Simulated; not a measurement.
# Al2C: from a guess to a relaxed structure, part 2 of 2

The task: take a trial cell of Al2C to zero force and stress.

DFT PBE, scalar-relativistic, plane waves, PAW. The steps go on from the part before.

### Step 5. Spin check on a coarse mesh

input.yaml

```yaml
crystal:
  lattice:
    - [-1.3537468608, 1.3537468608, 4.8199242323]
    - [1.3537468608, -1.3537468608, 4.8199242323]
    - [1.3537468608, 1.3537468608, -4.8199242323]
  atoms:
    - { symbol: Al, position: [0.3627242535, 0.3627242535, 0.0] }
    - { symbol: Al, position: [0.6372757465, 0.6372757465, 0.0] }
    - { symbol: C, position: [0.0, 0.0, 0.0], spin: 1.0 }
basis:
  ecutwfc: 420
kpoints:
  mp_grid: { grid: [8, 8, 8] }
hamiltonian:
  xc: pbe
scf:
  occupations: { method: gaussian, width: 0.1 }
  lower_state_search: "off"
output:
  forces: true
  stress: true
  eigenvalues: true
  populations: true
magnetization:
  spin_polarized: true
```

Launch:

```sh
> dft run input.yaml --threads 1 --pin off --max-ram 2560MiB --backend cpu --events-out ev --progress --plain --runs-dir out
```

The program printed, shortened:

```text
[...]
SCF converged after 18 iterations
Magnetization: 0.0000 μB (5.0000 up, 5.0000 down)
Absolute magnetization: 0.0000 μB (∫|ρ↑−ρ↓|, with the PAW one-centre terms)
Spin contamination: 0.0000 ħ² per cell (⟨S²⟩ above its minimum at these occupations)
Per-site moments (μB) at R_I (Å): [(9.250847468290826e-9, 0.9600205341602147), (9.250847437407654e-9, 0.9600205341602146), (5.558059044378859e-7, 0.9600205341602146)]
[...]
        0.000000       0.000000       0.022530
  P = ⅓ Tr σ = 0.0254 GPa (0.254 kbar)
--- Band table (eV; the first three rows and the last of 118) ---
  k-point 0 ↑: bands = ["-5.0416", "2.2631", "2.3459", "9.9367", "9.9367", "14.9039", "15.7117", "17.1000", "17.2485", "18.2236"]
[...]
--- Löwdin populations: 3 sites ---
  site symbol       q [e]    m [muB]
     0     Al      2.5466    -0.0000
     1     Al      2.5466    -0.0000
     2      C      4.7742     0.0000
  spilling = 0.013273 (of n_electrons = 10.000000)
```

Run time: 7.4 s. Hardware: 1 thread of Intel Xeon at 2.70GHz, shared host; peak memory 0.33 GiB.

Per atom:

| atom | Löwdin electrons |
| --- | --- |
| Al1 | 2.55 |
| Al2 | 2.55 |
| C3 | 4.77 |

The same cell is solved with trial moments on C. The largest site moment that stays is 0.00 μB and the cell's total 0.00 μB. The workflow keeps spin only above 0.25 μB on a site, so the next run goes without spin.

### Step 6. Relaxation on the finer mesh

The end of the coarse run is made exact in the group found at a tolerance of 0.06 Å and reduced to its primitive cell.

input.yaml

```yaml
crystal:
  lattice:
    - [-1.3537468608, 1.3537468608, 4.8199242323]
    - [1.3537468608, -1.3537468608, 4.8199242323]
    - [1.3537468608, 1.3537468608, -4.8199242323]
  atoms:
    - { symbol: Al, position: [0.3627242535, 0.3627242535, 0.0] }
    - { symbol: Al, position: [0.6372757465, 0.6372757465, 0.0] }
    - { symbol: C, position: [0.0, 0.0, 0.0] }
basis:
  ecutwfc: 420
kpoints:
  mp_grid: { grid: [24, 24, 24] }
hamiltonian:
  xc: pbe
scf:
  occupations: { method: gaussian, width: 0.1 }
output:
  forces: true
  stress: true
  eigenvalues: true
relax:
  adjacent_minimum: "off"
  f_tol: 0.01
  max_steps: 80
  cell: { stress_tol: 0.05 }
```

Launch:

```sh
> dft run input.yaml --threads 1 --pin off --max-ram 2560MiB --backend cpu --events-out ev --progress --plain --runs-dir out
```

The program printed:

```text
Warning: RAYON_NUM_THREADS=1 ignored (pool sized by the plan → 1); use --threads N
basis.fft_grid_basis auto: the FFT boxes are laid along the combinations [[1, 0, 1], [0, 1, 1], [0, 0, 1]] of the cell's own vectors, 2.707, 2.707 and 5.186 Å long. The dense box has 20×20×36 points. Along the cell's own vectors, as sized, it would have 36×36×36, 3.24 times as many. Of the 16 symmetry operations that the crystal satisfies within crystal.symmetry.tolerance (time reversal apart; of a slab, those that keep its plane) the dense box along the cell's own vectors carries 16, and the one as laid loses 12 of those. basis.fft_grid_basis: typed keeps the cell's own vectors: state it where this run's energies or levels are differenced outside the engine with another run's, or held beside a run that keeps those vectors.
[... 9 set-up lines as earlier in the session ...]
Crystal: 3 atoms, lattice volume = 35.333 Å³
Basis set: ecut = 420 eV, 701 PW (Γ), FFT grids on a1+a3, a2+a3, a3, exchange–correlation on 40×40×72 points (8 copies of the dense FFT grid, shifted against one another)
Bands: 9, of which v1, the nominal top of the filled ones, is band 5 counted from 1 (4 counted from 0)
[... 1 set-up line as earlier in the session ...]
Space group: I4/mmm (ITA 139), of the structure as read, at distance tolerance 3.3e-5 Å
k-points: 1063 of 13824
[... 8 set-up lines as earlier in the session ...]
SCF iter   1: F=—  HF=-1323.558277 eV  |F-HF|=—  |Δ(HF+E_count)|=         —  Δρ=1.00e-2  dr2=4.41e-2  ethr=1.77e-3  ⟨swp⟩=5.4  Hψ=68428  notcnv=0
preconditioner: auto → none  [metal: Δε(μ)=0.003 eV  Ē_g=9.676 eV  σ=0.100 eV  W_gap=0.02  n_scr=2 (ndim 8)  ℏωp=19.8 eV  f_vac=0.000  D(μ)=1.13/eV (n_scr^D=2)  sad-step TF]
SCF iter   2: F=—  HF=-1323.553762 eV  |F-HF|=—  |Δ(HF+E_count)|=   4.52e-3  Δρ=6.04e-3  dr2=2.11e-2  ethr=4.41e-4  ⟨swp⟩=1.0  Hψ=18072  notcnv=0
SCF iter   3: F=—  HF=-1323.549880 eV  |F-HF|=—  |Δ(HF+E_count)|=   3.88e-3  Δρ=6.30e-4  dr2=2.15e-4  ethr=2.11e-4  ⟨swp⟩=1.8  Hψ=12135  notcnv=0
SCF iter   4: F=—  HF=-1323.549864 eV  |F-HF|=—  |Δ(HF+E_count)|=   1.58e-5  Δρ=1.22e-4  dr2=3.49e-6  ethr=2.15e-6  ⟨swp⟩=2.3  Hψ=13236  notcnv=0
SCF iter   5: F=—  HF=-1323.549842 eV  |F-HF|=—  |Δ(HF+E_count)|=   2.22e-5  Δρ=3.40e-5  dr2=7.70e-7  ethr=3.49e-8  ⟨swp⟩=2.6  Hψ=14697  notcnv=0
SCF iter   6: F=-1323.549842 eV  HF=-1323.549842 eV  |F-HF|=1.38e-8  |Δ(HF+E_count)|=   9.91e-8  Δρ=6.90e-6  dr2=2.49e-8  ethr=1.00e-9  ⟨swp⟩=3.4  Hψ=37003  notcnv=0
SCF 1 converged in 6 iterations: F = -1323.549842 eV  dr2 = 2.49e-8
relax step   1: F+E_penalty+E_count = -1323.54984156 eV  Δ(F+E_penalty+E_count) = +0.000e0 eV  max|allowed force component| = 2.470e-1 eV/Å  Δτ_max = 0.0000 Å  P = +0.039 GPa  Ω = 35.333 Å³  (6 SCF iters, dr2 threshold 1.00e-7 eV, accepted)
Crystal: 3 atoms, lattice volume = 35.576 Å³
[... 2 set-up lines as earlier in the session ...]
iter 1 solved again at ethr=1.34e-4 eV; its pass at ethr=3.10e-3 eV (dr2=1.34e-2 eV) is discarded
SCF iter   1: F=—  HF=-1323.556916 eV  |F-HF|=—  |Δ(HF+E_count)|=         —  Δρ=3.30e-3  dr2=1.34e-2  ethr=1.34e-4  ⟨swp⟩=1.0  Hψ=73475  notcnv=0
preconditioner: auto → none  [metal: Δε(μ)=0.001 eV  Ē_g=9.675 eV  σ=0.100 eV  W_gap=0.01  n_scr=2 (ndim 8)  ℏωp=19.7 eV  f_vac=0.000  D(μ)=1.36/eV (n_scr^D=12)]
SCF iter   2: F=—  HF=-1323.554722 eV  |F-HF|=—  |Δ(HF+E_count)|=   2.19e-3  Δρ=7.77e-4  dr2=8.03e-4  ethr=1.34e-4  ⟨swp⟩=1.9  Hψ=12295  notcnv=0
SCF iter   3: F=—  HF=-1323.554520 eV  |F-HF|=—  |Δ(HF+E_count)|=   2.02e-4  Δρ=3.44e-4  dr2=4.07e-5  ethr=8.03e-6  ⟨swp⟩=2.1  Hψ=13385  notcnv=0
SCF iter   4: F=—  HF=-1323.554504 eV  |F-HF|=—  |Δ(HF+E_count)|=   1.66e-5  Δρ=6.13e-5  dr2=1.42e-6  ethr=4.07e-7  ⟨swp⟩=1.9  Hψ=13319  notcnv=0
iter 5 did not close the SCF: its close was put off for the readings that it lacked (scf_convergence_deferred on its scf_iter line)
SCF iter   5: F=-1323.554504 eV  HF=-1323.554504 eV  |F-HF|=1.80e-8  |Δ(HF+E_count)|=   8.47e-8  Δρ=5.47e-6  dr2=2.36e-8  ethr=1.42e-8  ⟨swp⟩=1.8  Hψ=12470  notcnv=0
SCF iter   6: F=-1323.554504 eV  HF=-1323.554504 eV  |F-HF|=3.32e-10  |Δ(HF+E_count)|=   1.78e-9  Δρ=7.82e-7  dr2=4.31e-10  ethr=2.36e-10  ⟨swp⟩=1.9  Hψ=28867  notcnv=0
the search or the solves at the SCF's close seem to have found levels that the self-consistency loop had missed (the run counts 3). By its estimate they hold under 1e-12 electrons; where the run keeps them, the occupations were computed again with them
SCF 2 converged in 6 iterations: F = -1323.554504 eV  dr2 = 4.31e-10
relax step   2: F+E_penalty+E_count = -1323.55450363 eV  Δ(F+E_penalty+E_count) = -4.662e-3 eV  max|allowed force component| = 2.178e-2 eV/Å  Δτ_max = 0.0153 Å  P = -0.464 GPa  Ω = 35.576 Å³  energy of the carried Pulay correction = -2.808e-4 eV  (6 SCF iters, dr2 threshold 3.00e-7 eV, accepted)
Crystal: 3 atoms, lattice volume = 35.532 Å³
iter 1 solved again at ethr=3.35e-6 eV; its pass at ethr=3.10e-3 eV (dr2=3.35e-4 eV) is discarded
SCF iter   1: F=—  HF=-1323.555038 eV  |F-HF|=—  |Δ(HF+E_count)|=         —  Δρ=7.12e-4  dr2=3.46e-4  ethr=3.35e-6  ⟨swp⟩=1.8  Hψ=72641  notcnv=0
preconditioner: auto → none  [metal: Δε(μ)=0.009 eV  Ē_g=9.681 eV  σ=0.100 eV  W_gap=0.05  n_scr=2 (ndim 8)  ℏωp=19.7 eV  f_vac=0.000  D(μ)=1.20/eV (n_scr^D=10)]
SCF iter   2: F=—  HF=-1323.554983 eV  |F-HF|=—  |Δ(HF+E_count)|=   5.54e-5  Δρ=2.01e-4  dr2=1.67e-5  ethr=3.35e-6  ⟨swp⟩=1.4  Hψ=10873  notcnv=0
SCF iter   3: F=—  HF=-1323.554969 eV  |F-HF|=—  |Δ(HF+E_count)|=   1.33e-5  Δρ=8.15e-5  dr2=5.21e-6  ethr=1.67e-7  ⟨swp⟩=2.4  Hψ=14529  notcnv=0
iter 4 did not close the SCF: its close was put off for the readings that it lacked (scf_convergence_deferred on its scf_iter line)
SCF iter   4: F=-1323.554969 eV  HF=-1323.554969 eV  |F-HF|=2.82e-8  |Δ(HF+E_count)|=   7.68e-7  Δρ=1.54e-5  dr2=2.99e-8  ethr=5.21e-8  ⟨swp⟩=1.6  Hψ=11721  notcnv=0
iter 5 did not close the SCF: its close was put off for the readings that it lacked (scf_convergence_deferred on its scf_iter line)
SCF iter   5: F=-1323.554969 eV  HF=-1323.554969 eV  |F-HF|=1.22e-10  |Δ(HF+E_count)|=   3.13e-8  Δρ=8.63e-7  dr2=2.79e-10  ethr=2.99e-10  ⟨swp⟩=2.5  Hψ=14875  notcnv=0
SCF iter   6: F=-1323.554969 eV  HF=-1323.554969 eV  |F-HF|=2.05e-12  |Δ(HF+E_count)|=  3.87e-11  Δρ=1.13e-7  dr2=1.48e-12  ethr=2.79e-12  ⟨swp⟩=1.0  Hψ=27253  notcnv=0
SCF 3 converged in 6 iterations: F = -1323.554969 eV  dr2 = 1.48e-12
relax step   3: F+E_penalty+E_count = -1323.55496865 eV  Δ(F+E_penalty+E_count) = -4.650e-4 eV  max|allowed force component| = 1.323e-2 eV/Å  Δτ_max = 0.0037 Å  P = -0.167 GPa  Ω = 35.532 Å³  energy of the carried Pulay correction = -2.302e-4 eV  (6 SCF iters, dr2 threshold 3.00e-7 eV, accepted)
Crystal: 3 atoms, lattice volume = 35.473 Å³
iter 1 solved again at ethr=5.65e-7 eV; its pass at ethr=3.10e-3 eV (dr2=5.65e-5 eV) is discarded
SCF iter   1: F=—  HF=-1323.555165 eV  |F-HF|=—  |Δ(HF+E_count)|=         —  Δρ=2.26e-4  dr2=5.65e-5  ethr=5.65e-7  ⟨swp⟩=1.2  Hψ=69767  notcnv=0
preconditioner: auto → none  [metal: Δε(μ)=0.005 eV  Ē_g=9.686 eV  σ=0.100 eV  W_gap=0.03  n_scr=2 (ndim 8)  ℏωp=19.7 eV  f_vac=0.000  D(μ)=1.16/eV (n_scr^D=10)]
SCF iter   2: F=—  HF=-1323.555143 eV  |F-HF|=—  |Δ(HF+E_count)|=   2.15e-5  Δρ=6.07e-5  dr2=3.61e-6  ethr=5.65e-7  ⟨swp⟩=2.1  Hψ=12457  notcnv=0
SCF iter   3: F=—  HF=-1323.555142 eV  |F-HF|=—  |Δ(HF+E_count)|=   8.67e-7  Δρ=3.24e-5  dr2=3.02e-7  ethr=3.61e-8  ⟨swp⟩=2.0  Hψ=12986  notcnv=0
iter 4 did not close the SCF: its close was put off for the readings that it lacked (scf_convergence_deferred on its scf_iter line)
SCF iter   4: F=-1323.555142 eV  HF=-1323.555142 eV  |F-HF|=1.27e-9  |Δ(HF+E_count)|=   8.77e-8  Δρ=3.85e-6  dr2=3.78e-9  ethr=3.02e-9  ⟨swp⟩=1.1  Hψ=9775  notcnv=0
iter 5 did not close the SCF: its close was put off for the readings that it lacked (scf_convergence_deferred on its scf_iter line)
SCF iter   5: F=-1323.555142 eV  HF=-1323.555142 eV  |F-HF|=1.84e-11  |Δ(HF+E_count)|=  6.76e-10  Δρ=4.71e-7  dr2=3.05e-11  ethr=3.78e-11  ⟨swp⟩=2.4  Hψ=14717  notcnv=0
SCF iter   6: F=-1323.555142 eV  HF=-1323.555142 eV  |F-HF|=6.82e-13  |Δ(HF+E_count)|=  2.05e-11  Δρ=5.69e-8  dr2=1.31e-12  ethr=1.00e-12  ⟨swp⟩=1.0  Hψ=23435  notcnv=0
SCF 4 converged in 6 iterations: F = -1323.555142 eV  dr2 = 1.31e-12
relax step   4: F+E_penalty+E_count = -1323.55514234 eV  Δ(F+E_penalty+E_count) = -1.737e-4 eV  max|allowed force component| = 2.027e-3 eV/Å  Δτ_max = 0.0020 Å  P = -0.023 GPa  Ω = 35.473 Å³  energy of the carried Pulay correction = -1.624e-4 eV  (6 SCF iters, dr2 threshold 3.00e-7 eV, accepted)
Initial wavefunctions: pseudopotential atomic-orbital guess (no wavefunctions were taken with the density)
iter 1 solved again at ethr=8.21e-9 eV; its pass at ethr=3.10e-3 eV (dr2=8.21e-7 eV) is discarded
SCF iter   1: F=—  HF=-1323.555315 eV  |F-HF|=—  |Δ(HF+E_count)|=         —  Δρ=1.51e-5  dr2=1.32e-8  ethr=8.21e-9  ⟨swp⟩=3.1  Hψ=95845  notcnv=0
preconditioner: auto → none  [metal: Δε(μ)=0.004 eV  Ē_g=9.687 eV  σ=0.100 eV  W_gap=0.02  n_scr=2 (ndim 8)  ℏωp=19.7 eV  f_vac=0.000  D(μ)=1.17/eV (n_scr^D=10)]
SCF iter   2: F=—  HF=-1323.555304 eV  |F-HF|=—  |Δ(HF+E_count)|=   1.09e-5  Δρ=7.70e-6  dr2=3.18e-9  ethr=1.32e-10  ⟨swp⟩=2.0  Hψ=14930  notcnv=0
SCF iter   3: F=—  HF=-1323.555304 eV  |F-HF|=—  |Δ(HF+E_count)|=   1.24e-8  Δρ=2.95e-6  dr2=8.99e-10  ethr=3.18e-11  ⟨swp⟩=2.5  Hψ=14718  notcnv=0
SCF iter   4: F=—  HF=-1323.555304 eV  |F-HF|=—  |Δ(HF+E_count)|=   2.13e-9  Δρ=3.43e-7  dr2=3.60e-11  ethr=8.99e-12  ⟨swp⟩=2.5  Hψ=14881  notcnv=0
iter 5 did not close the SCF: its close was put off for the readings that it lacked (scf_convergence_deferred on its scf_iter line)
SCF iter   5: F=-1323.555304 eV  HF=-1323.555304 eV  |F-HF|=1.59e-12  |Δ(HF+E_count)|=  5.00e-12  Δρ=1.06e-7  dr2=1.31e-12  ethr=1.00e-12  ⟨swp⟩=1.8  Hψ=12886  notcnv=0
SCF iter   6: F=-1323.555304 eV  HF=-1323.555304 eV  |F-HF|=0.00e0  |Δ(HF+E_count)|=  2.50e-12  Δρ=1.37e-8  dr2=1.55e-14  ethr=1.00e-12  ⟨swp⟩=3.0  Hψ=33604  notcnv=0
SCF 5 converged in 6 iterations: F = -1323.555304 eV  dr2 = 1.55e-14
relax step   5: F+E_penalty+E_count = -1323.55530367 eV  Δ(F+E_penalty+E_count) = -1.613e-4 eV  max|allowed force component| = 2.020e-3 eV/Å  Δτ_max = 0.0000 Å  P = -0.018 GPa  Ω = 35.473 Å³  stress off target by 3.63e-2 GPa  SCF on the basis re-selected at this cell (its energy is not comparable with the rows above)  (6 SCF iters)
basis re-selected at this cell: Δ(F+E_penalty+E_count) = -1.613e-4 eV, ΔP = +0.005 GPa vs the last step (what re-selecting the basis moved, of the pressure what is left beyond the Pulay correction that the steps carried, after the strain that the cell walked since its last selection, with what the two solves' SCF thresholds leave and, on support functions, any second-order correction that the steps lacked; it is no measure of the basis error at this ecutwfc). This SCF's stress stands 3.63e-2 GPa from its target on what of the cell is left free (relax.cell.stress_tol is 5.00e-2 GPa) and its largest allowed force component is 2.02e-3 eV/Å (relax.f_tol is 1.00e-2 eV/Å): within both
SCF converged after 6 iterations
Free energy (F): -1323.555304 eV
Harris-Foulkes:  -1323.555304 eV  (|F-HF|=0.00e0)
Internal energy: -1323.549458 eV  (E = F + TS)
E sigma→0 (E₀):  -1323.552381 eV
Entropy (-TS):   -0.005846 eV (-1.949 meV/atom)
Fermi energy:    9.512218 eV
--- Per-component energies (eV) ---
  E_band       = 39.690384
  E_kinetic    = 133.388942
  E_local      = -93.051169  (includes V_loc(G=0)·N_el)
  E_nonlocal   = 47.239843
  E_hartree    = 41.570701
  E_xc         = -128.223400
  E_vxc        = -118.458677  (∫ρ·V_xc dr)
  E_paw        = -1032.785431  (= ΣΔE_a)
  E_vpaw       = -12.569959  (= ΣTr[D̂ρ^β])
  E_aug_tail   = 0.000002  (compensation charges beyond the density's cutoff)
  E_ewald      = -291.688945
  E_smearing   = -0.005846  (= −TS)
  E_closure    = 0.000000  (closes the sum)
  Σ components = -1323.555304   (vs F -1323.555304, Δ=0.00e0)
--- Forces (eV/Å), atoms counted from 1 ---
  atom   1  Al     0.00000000    -0.00000000     0.00202042
  atom   2  Al     0.00000000    -0.00000000    -0.00202042
  atom   3  C      0.00000000     0.00000000     0.00000000
  max |Σ_I F_I| component: 1.39e-17 eV/Å
--- Stress (GPa, compression-positive) ---
       -0.009354       0.000000      -0.000000
        0.000000      -0.009354      -0.000000
        0.000000      -0.000000      -0.036280
  P = ⅓ Tr σ = -0.0183 GPa (-0.183 kbar)
--- Band table (eV; the first three rows and the last of 1063) ---
  k-point 0: bands = ["-5.0645", "2.3097", "2.3640", "9.8477", "9.8477", "14.7395", "15.7050", "16.9433", "17.2204"]
  k-point 1: bands = ["-5.0040", "2.3716", "2.4256", "9.6074", "9.6389", "15.0203", "15.5833", "16.1584", "17.1647"]
  k-point 2: bands = ["-4.8228", "2.5566", "2.6097", "9.0216", "9.0977", "14.8650", "15.1829", "15.7049", "17.4471"]
  k-point 1062: bands = ["-4.6948", "-0.7531", "7.8930", "9.7972", "9.7972", "10.5585", "14.7085", "15.5638", "19.3742"]
--- Relaxed structure (4 steps of the walk, 4 accepted, 1 SCFs on fresh bases) ---
  F+E_penalty+E_count = -1323.55530367 eV   max|allowed force component| = 2.020e-3 eV/Å   (the final SCF, on the basis selected at the relaxed cell)
  cell:  # Å, volume = 35.4733 Å³
    - [-1.3580747312612536, 1.3580747312612536, 4.808323562411571]
    - [1.3580747312612536, -1.3580747312612536, 4.808323562411571]
    - [1.3580747312612536, 1.3580747312612536, -4.808323562411571]
  atoms:
    - { symbol: Al, position: [0.36449198621570733, 0.36449198621570733, -8.883884466831843e-36] }
    - { symbol: Al, position: [0.6355080137842927, 0.6355080137842927, 3.3280770661272583e-35] }
    - { symbol: C, position: [2.24941746017476e-19, 2.24941746017476e-19, 8.150691949304308e-36] }
```

It took 2.7 min on 1 thread of Intel Xeon at 2.70GHz, shared host; peak memory 0.71 GiB.

Step by step:

| step | E - E(step 1) (eV/cell) | largest force component (eV/Å) | pressure (GPa) | volume (Å³) |
| --- | --- | --- | --- | --- |
| 1 | 0.0000 | 0.2470 | 0.04 | 35.33 |
| 2 | -0.0047 | 0.0218 | -0.46 | 35.58 |
| 3 | -0.0051 | 0.0132 | -0.17 | 35.53 |
| 4 | -0.0053 | 0.0020 | -0.02 | 35.47 |
| 5 | -0.0055 | 0.0020 | -0.02 | 35.47 |

Step 1 is the start. Step 5 repeats the geometry before it on a plane-wave basis chosen anew for that cell, so its energy need not be comparable with the rows above.

Lengths and angles in the start's conventional setting:

|  | before | after | change |
| --- | --- | --- | --- |
| a (Å) | 2.707 | 2.716 | +0.3 % |
| b (Å) | 2.707 | 2.716 | +0.3 % |
| c (Å) | 9.640 | 9.617 | -0.2 % |
| volume (Å³/atom) | 11.78 | 11.82 | +0.4 % |
| shortest distance (Å) | 2.327 | 2.321 | -0.3 % |
| space group (0.01 Å) | I4/mmm | I4/mmm | same |

The run keeps the 16 symmetry operations of the start, so it could not have lowered the symmetry.

### Step 7. Changed: ecutwfc 450 eV, occupations.method cold, occupations.width 0.005, dr2_threshold 1.0e-06

input.yaml

```yaml
crystal:
  lattice:
    - [-1.3580747313, 1.3580747313, 4.8083235624]
    - [1.3580747313, -1.3580747313, 4.8083235624]
    - [1.3580747313, 1.3580747313, -4.8083235624]
  atoms:
    - { symbol: Al, position: [0.3644919862, 0.3644919862, 0.0] }
    - { symbol: Al, position: [0.6355080138, 0.6355080138, 0.0] }
    - { symbol: C, position: [0.0, 0.0, 0.0] }
basis:
  ecutwfc: "450 eV"
kpoints:
  mp_grid: { grid: [24, 24, 24] }
hamiltonian:
  xc: pbe
scf:
  occupations: { method: cold, width: 0.005 }
  convergence: { dr2_threshold: 1.0e-06 }
output:
  forces: true
  eigenvalues: true
  stress: true
```

Launch:

```sh
> dft run input.yaml --threads 1 --pin off --max-ram 2560MiB --backend cpu --events-out ev --progress --plain --runs-dir out
```

The program printed, shortened:

```text
Warning: scf.convergence.dr2_threshold = 1e-6 eV is looser than this run's default, which is 1e-7 eV or tighter. The error in the forces grows as the threshold's square root, so leave the key out unless less accurate forces are enough
Warning: output.stress: scf.convergence.dr2_threshold = 1e-6 eV is looser than the 3e-10 eV advised for a printed stress (1e-10 eV for each atom of the cell: 3). What an SCF threshold leaves in a stress goes as its square root, and in the free energy as the threshold itself, and one [...]
Warning: RAYON_NUM_THREADS=1 ignored (pool sized by the plan → 1); use --threads N
[...]
[... 1 set-up line as earlier in the session ...]
[...]
Free energy (F): -1323.555134 eV
[...]
E sigma→0 (E₀):  -1323.555132 eV
Entropy (-TS):   -0.000004 eV (-0.001 meV/atom)
Fermi energy:    9.515397 eV
[...]
--- Forces (eV/Å), atoms counted from 1 ---
  atom   1  Al    -0.00000000    -0.00000000    -0.04202269
  atom   2  Al    -0.00000000    -0.00000000     0.04202269
  atom   3  C     -0.00000000     0.00000000    -0.00000000
[...]
--- Stress (GPa, compression-positive) ---
       -0.220096       0.000000      -0.000000
        0.000000      -0.220096      -0.000000
       -0.000000      -0.000000       0.406911
  P = ⅓ Tr σ = -0.0111 GPa (-0.111 kbar)
--- Band table (eV; the first three rows and the last of 1063) ---
  k-point 0: bands = ["-5.0724", "2.3157", "2.3613", "9.8347", "9.8347", "14.7291", "15.7025", "16.9373", "17.2250"]
[...]
```

It took 28 s on 1 thread of Intel Xeon at 2.70GHz, shared host; peak memory 0.67 GiB.

| run | ending | energy change | pressure (GPa) | gap (eV) | force (eV/Å) | cycles | time |
| --- | --- | --- | --- | --- | --- | --- | --- |
| step 6 | converged | 0 | 0.0 | 0.00 | 0.00 | - | 2.7 min |
| variant | converged | -0.9 meV/atom (σ→0) | 0.0 | 0.00 | 0.04 | 5 | 28 s |

Changing the cutoff, smearing and convergence setting moves the energy by -0.9 meV/atom (σ→0 values), and the largest force goes from 0.00 to 0.04 eV/Å. More than one kind of setting changed, and this run alone doesn't tell their shares apart.

### Step 8. Outcome

The summary covers parts 1 to 2. Changes of volume or cell count from the first structure of part 1.

| quantity | value |
| --- | --- |
| symmetry at the end (tolerance 0.05 Å) | space group I4/mmm (No. 139) |
| conventional cell | a = 2.716 Å, b = 2.716 Å, c = 9.617 Å, α = 90.00°, β = 90.00°, γ = 90.00° |
| volume | 11.82 Å³/atom |
| energy over the elements | +0.80 eV/atom |
| gap on the mesh | none (metal) |

In words: The space group I4/mmm (No. 139) is kept, and the volume per atom shrinks by 10.1 % from the first guess. With a positive formation energy it can't be a ground state. No finished test with a distortion of lower symmetry is shown, so the end may be a saddle point. Other magnetic orders were not searched.
